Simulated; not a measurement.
# SiGeH₄ (singlet): one geometry, many settings at distance Ge2–H6 = 1.880 Å, part 2 of 2

Gaussian basis; the settings change from run to run. Earlier steps stand in the parts before.

**7. MRCISD+Q(4,8)/STO-3G**

Contents of in.yaml:

```yaml
crystal:
  periodic: [false, false, false]
  atoms:
    - {symbol: Si, position_ang: [0.001881, -0.094768, 1.770156]}
    - {symbol: Ge, position_ang: [0.002400, 0.011529, -0.657083]}
    - {symbol: H, position_ang: [0.004568, 1.430950, 1.805174]}
    - {symbol: H, position_ang: [-0.028951, -1.362744, -1.352897]}
    - {symbol: H, position_ang: [1.272388, 0.746142, -1.141602]}
    - {symbol: H, position_ang: [-1.473371, 0.995470, -1.280268]}
basis:
  gaussian: {orbitals: STO-3G}
correlation: {method: fic_mrcisd_q, electrons: outside_noble_gas, active_space: {window: {electrons: 4, orbitals: 8}}}
scf: {lower_state_search: full}
```

Command:

```
> dft run in.yaml --threads 1 --pin off --events-out ev --progress --plain --max-ram 2393MiB
```

Standard output:

```text
Functional definition: HF
  name "HF"
  cite "Fock, Z. Phys. 61, 126 (1930) doi:10.1007/BF01340294"
  parent pbe
  exchange = exact_x
  correlation = 0
325 factors; integrals over basis functions are off by at most 2.7e-5 eV
mean field evaluation 1: about -63662.3409 eV, gradient 9.2e0 eV
mean field evaluation 2: about -63662.3474 eV, gradient 9.2e0 eV
mean field evaluation 4: about -63662.8923 eV, gradient 5.5e-1 eV
mean field evaluation 8: about -63662.8945 eV, gradient 8.2e-7 eV
mean field -63662.89454631 eV, -2339.5682223170 hartree, gradient 4.6e-6 eV, S^2 0.000000; 0 other end points of the search recorded, 0 dependent functions left out; unrestricted orbitals would lower it
reference -63662.89454631 eV, -2339.5682223170 hartree; 25, 25 occupied and 6, 6 virtual orbitals, 325 factors
state -63664.11614121 eV, -2339.6131151017 hartree
contracted CI cycle   1: correlation 0.00000000 eV, 0.0000000000 hartree, residual 7.74e0 eV
contracted CI cycle   2: correlation -1.70194696 eV, -0.0625453971 hartree, residual 1.53e0 eV
contracted CI cycle   3: correlation -1.76860635 eV, -0.0649950846 hartree, residual 2.86e-1 eV
contracted CI cycle   4: correlation -1.77094890 eV, -0.0650811718 hartree, residual 6.46e-2 eV
contracted CI cycle   5: correlation -1.77107554 eV, -0.0650858256 hartree, residual 1.80e-2 eV
contracted CI cycle   6: correlation -1.77108542 eV, -0.0650861885 hartree, residual 4.60e-3 eV
contracted CI cycle   7: correlation -1.77108603 eV, -0.0650862110 hartree, residual 1.18e-3 eV
state -63664.11614121 eV, -2339.6131151017 hartree; corrected -63665.98474558 eV, -2339.6817850455 hartree
state -63663.88663862 eV, -2339.6046810369 hartree
contracted CI cycle   1: correlation 0.00000000 eV, 0.0000000000 hartree, residual 7.79e0 eV
contracted CI cycle   2: correlation -1.87730891 eV, -0.0689898301 hartree, residual 1.72e0 eV
contracted CI cycle   3: correlation -1.96608334 eV, -0.0722522302 hartree, residual 3.77e-1 eV
contracted CI cycle   4: correlation -1.97049559 eV, -0.0724143772 hartree, residual 1.01e-1 eV
contracted CI cycle   5: correlation -1.97084986 eV, -0.0724273966 hartree, residual 3.11e-2 eV
contracted CI cycle   6: correlation -1.97088224 eV, -0.0724285864 hartree, residual 1.02e-2 eV
contracted CI cycle   7: correlation -1.97088603 eV, -0.0724287257 hartree, residual 3.35e-3 eV
contracted CI cycle   8: correlation -1.97088639 eV, -0.0724287389 hartree, residual 9.76e-4 eV
state -63663.88663862 eV, -2339.6046810369 hartree; corrected -63665.99353494 eV, -2339.6821080488 hartree
state -63663.88663862 eV, -2339.6046810369 hartree; corrected -63665.99353494 eV, -2339.6821080488 hartree
the orbitals are reached from a further start. From the first start the search ends at -63664.11604068 eV, -2339.6131114074 hartree
WARN: the results are in doubt because another end's mean lies 0.230 eV lower, and its corrected mean 0.009 eV higher
Total energy: -63665.99353494 eV, -2339.6821080488 hartree
In doubt: another end's mean lies 0.230 eV lower, and its corrected mean 0.009 eV higher
```

It took 4 s on 1 thread of Arm Neoverse V1, shared host.

From the report: 784 determinants; active occupations 1.97, 1.94, 0.05, 0.04, 0.00, 0.00, 0.00, 0.00. The program marks this result as in doubt; its last lines say why.

**8. CCSD(T) on RHF/6-31G***

Changes to in.yaml since step 7:

```diff
@@ -10,4 +10,5 @@
 basis:
-  gaussian: {orbitals: STO-3G}
-correlation: {method: fic_mrcisd_q, electrons: outside_noble_gas, active_space: {window: {electrons: 4, orbitals: 8}}}
-scf: {lower_state_search: full}
+  gaussian: {orbitals: "6-31G*"}
+magnetization: {spin_polarized: false}
+correlation: {method: ccsd_t, electrons: all}
+scf: {lower_state_search: light}
```

Same command.

Standard output:

```text
Functional definition: HF
  name "HF"
  cite "Fock, Z. Phys. 61, 126 (1930) doi:10.1007/BF01340294"
  parent pbe
  exchange = exact_x
  correlation = 0
603 factors; integrals over basis functions are off by at most 1.0e-3 eV
mean field evaluation 1: about -64387.3857 eV, gradient 1.0e1 eV
mean field evaluation 2: about -64387.4087 eV, gradient 1.0e1 eV
mean field evaluation 4: about -64388.1339 eV, gradient 9.7e-1 eV
mean field evaluation 8: about -64388.1402 eV, gradient 9.1e-5 eV
mean field evaluation 16: about -64388.1393 eV, gradient 4.1e-1 eV
mean field -64388.14015830 eV, -2366.2205069686 hartree, gradient 4.6e-6 eV, S^2 0.000000; 0 other end points of the search recorded, 0 dependent functions left out; unrestricted orbitals would lower it
reference -64388.14015830 eV, -2366.2205069686 hartree; 25, 25 occupied and 37, 37 virtual orbitals, 603 factors
second order -10.67872379 eV of doubles, -0.00000000 eV of singles
cycle   1  -10.55099968 eV  change    1.3e-1 eV  update   1.0e-1
cycle   2  -11.15159780 eV  change   -6.0e-1 eV  update   4.1e-2
cycle   3  -11.19638676 eV  change   -4.5e-2 eV  update   1.9e-2
cycle   4  -11.18511754 eV  change    1.1e-2 eV  update   6.0e-3
cycle   5  -11.19268253 eV  change   -7.6e-3 eV  update   2.3e-3
cycle   6  -11.19130599 eV  change    1.4e-3 eV  update   9.8e-4
cycle   7  -11.19067386 eV  change    6.3e-4 eV  update   3.8e-4
cycle   8  -11.19096843 eV  change   -2.9e-4 eV  update   1.6e-4
cycle   9  -11.19103624 eV  change   -6.8e-5 eV  update   6.6e-5
cycle  10  -11.19095028 eV  change    8.6e-5 eV  update   3.3e-5
cycle  11  -11.19098900 eV  change   -3.9e-5 eV  update   1.9e-5
perturbative correction -0.27888979 eV, -0.0102490108 hartree
Total energy: -64399.61003709 eV, -2366.6420172394 hartree
```

Wall time 9 s (1 thread of Arm Neoverse V1, shared host).

From the report: correlation -11.4699 eV; T1 0.010; largest double amplitude 0.08.

**9. CASCI(4,2)/STO-3G**

Changes to in.yaml since step 8:

```diff
@@ -10,5 +10,3 @@
 basis:
-  gaussian: {orbitals: "6-31G*"}
-magnetization: {spin_polarized: false}
-correlation: {method: ccsd_t, electrons: all}
-scf: {lower_state_search: light}
+  gaussian: {orbitals: STO-3G}
+correlation: {active_space: {window: {electrons: 4, orbitals: 2}, fixed_orbitals: true}}
```

Same command.

Standard output:

```text
Functional definition: HF
  name "HF"
  cite "Fock, Z. Phys. 61, 126 (1930) doi:10.1007/BF01340294"
  parent pbe
  exchange = exact_x
  correlation = 0
325 factors; integrals over basis functions are off by at most 2.7e-5 eV
mean field evaluation 1: about -63662.3409 eV, gradient 9.2e0 eV
mean field evaluation 2: about -63662.3474 eV, gradient 9.2e0 eV
mean field evaluation 4: about -63662.8923 eV, gradient 5.5e-1 eV
mean field evaluation 8: about -63662.8945 eV, gradient 8.2e-7 eV
mean field -63662.89454631 eV, -2339.5682223170 hartree, gradient 4.6e-6 eV, S^2 0.000000; 0 other end points of the search recorded, 0 dependent functions left out
reference -63662.89454631 eV, -2339.5682223170 hartree; 25, 25 occupied and 6, 6 virtual orbitals, 325 factors
state -63662.89454631 eV, -2339.5682223170 hartree
Total energy: -63662.89454631 eV, -2339.5682223170 hartree
```

Wall time 0.18 s (1 thread of Arm Neoverse V1, shared host).

From the report: 1 determinant; active occupations 2.00, 2.00. With so small a space the active step adds no correlation: the energy is the mean field's.

**10. MP2 on RHF/cc-pVDZ**

Changes to in.yaml since step 9:

```diff
@@ -10,3 +10,6 @@
 basis:
-  gaussian: {orbitals: STO-3G}
-correlation: {active_space: {window: {electrons: 4, orbitals: 2}, fixed_orbitals: true}}
+  gaussian: {orbitals: cc-pVDZ}
+magnetization: {spin_polarized: false}
+correlation: {method: mp2, electrons: outside_noble_gas}
+accuracy: high
+output: {forces: true}
```

Launched as before.

Standard output:

```text
Functional definition: HF
  name "HF"
  cite "Fock, Z. Phys. 61, 126 (1930) doi:10.1007/BF01340294"
  parent pbe
  exchange = exact_x
  correlation = 0
1449 factors; integrals over basis functions are off by at most 4.7e-9 eV
mean field evaluation 1: about -64394.8945 eV, gradient 1.1e1 eV
mean field evaluation 2: about -64394.9123 eV, gradient 1.1e1 eV
mean field evaluation 4: about -64395.6896 eV, gradient 7.9e-1 eV
mean field evaluation 8: about -64395.6956 eV, gradient 8.7e-4 eV
mean field -64395.69559543 eV, -2366.4981641620 hartree, gradient 2.2e-8 eV, S^2 0.000000; 0 other end points of the search recorded, 0 dependent functions left out; unrestricted orbitals would lower it
mean field evaluation 16: about -64395.7508 eV, gradient 5.0e0 eV
19 core orbitals not correlated: weight in the atoms' cores, before any rotation towards them, 0.999 or more for the frozen orbitals, at most 0.000 for the correlated occupied ones
reference -64395.69559543 eV, -2366.4981641620 hartree; 6, 6 occupied and 40, 40 virtual orbitals, 1449 factors
second order -5.00043471 eV of doubles, -0.00000000 eV of singles
the calculation of the forces begins
Total energy: -64400.69603015 eV, -2366.6819267483 hartree
Atom 0 at     0.001881    -0.094768     1.770156 Å, force    -0.065641     0.052283     0.253531 eV/Å
Atom 1 at     0.002400     0.011529    -0.657083 Å, force    -2.094555     1.396497    -1.110380 eV/Å
Atom 2 at     0.004568     1.430950     1.805174 Å, force     0.005993    -0.002018     0.039309 eV/Å
Atom 3 at    -0.028951    -1.362744    -1.352897 Å, force    -0.086351     0.008282    -0.078335 eV/Å
Atom 4 at     1.272388     0.746142    -1.141602 Å, force    -0.023374     0.071942    -0.059841 eV/Å
Atom 5 at    -1.473371     0.995470    -1.280268 Å, force     2.263929    -1.526986     0.955717 eV/Å
Dipole moment:     0.082695    -0.026788     0.147835 e Å
```

Run time: 6.5 s. Hardware: 1 thread of Arm Neoverse V1, shared host.

**11. All runs side by side**

Where basis and cores are those of an earlier RCCSDT(Q)/cc-pVDZ run (-64402.2537 eV), and the state is the same kind, the miss against it is given. † marks a result that the program doubts.

| level | correlated | functions | energy (eV) | from RCCSDT(Q) (meV) | time |
| --- | --- | --- | --- | --- | --- |
| MP2 on UHF/cc-pVDZ | valence | 65 | -64401.1114 |  | 2.5 s |
| CCSD(T) on UHF/cc-pVDZ (beside a point charge) | outside noble gas | 65 | -64402.2777 |  | 9 s |
| BCCD/cc-pVDZ (on PBE0 orbitals) | outside noble gas | 65 | -64401.8486 | 405.1 | 13 s |
| BCCD(T)/6-31G (on r2SCAN orbitals) | valence | 50 | -64393.4532 |  | 4.6 s |
| CCSD(T) on RHF/STO-3G | valence | 31 | -63666.0252 |  | 0.3 s |
| MRCISD+Q(4,8)/STO-3G † | outside noble gas | 31 | -63665.9935 |  | 4 s |
| CCSD(T) on RHF/6-31G* | all | 62 | -64399.6100 |  | 9 s |
| CASCI(4,2)/STO-3G |  | 31 | -63662.8945 |  | 0.18 s |
| MP2 on RHF/cc-pVDZ | outside noble gas | 65 | -64400.6960 | 1557.7 | 6.5 s |

**12. Summary of results**

This closing draws on all 2 parts.

| quantity | value |
| --- | --- |
| runs | 9 |
| quickest | CASCI(4,2)/STO-3G, 0.18 s |
| slowest | BCCD/cc-pVDZ (on PBE0 orbitals), 13 s |

What this shows: Total energies in different bases, with other cores or another treatment of relativity can't be set against each other. BCCD/cc-pVDZ (on PBE0 orbitals) took 72 times as long as CASCI(4,2)/STO-3G; the jobs differ in more than the method. Among the correlated runs with a miss given, it spans +405 to +1558 meV. Cores frozen from Kohn-Sham orbitals shift the total energy.
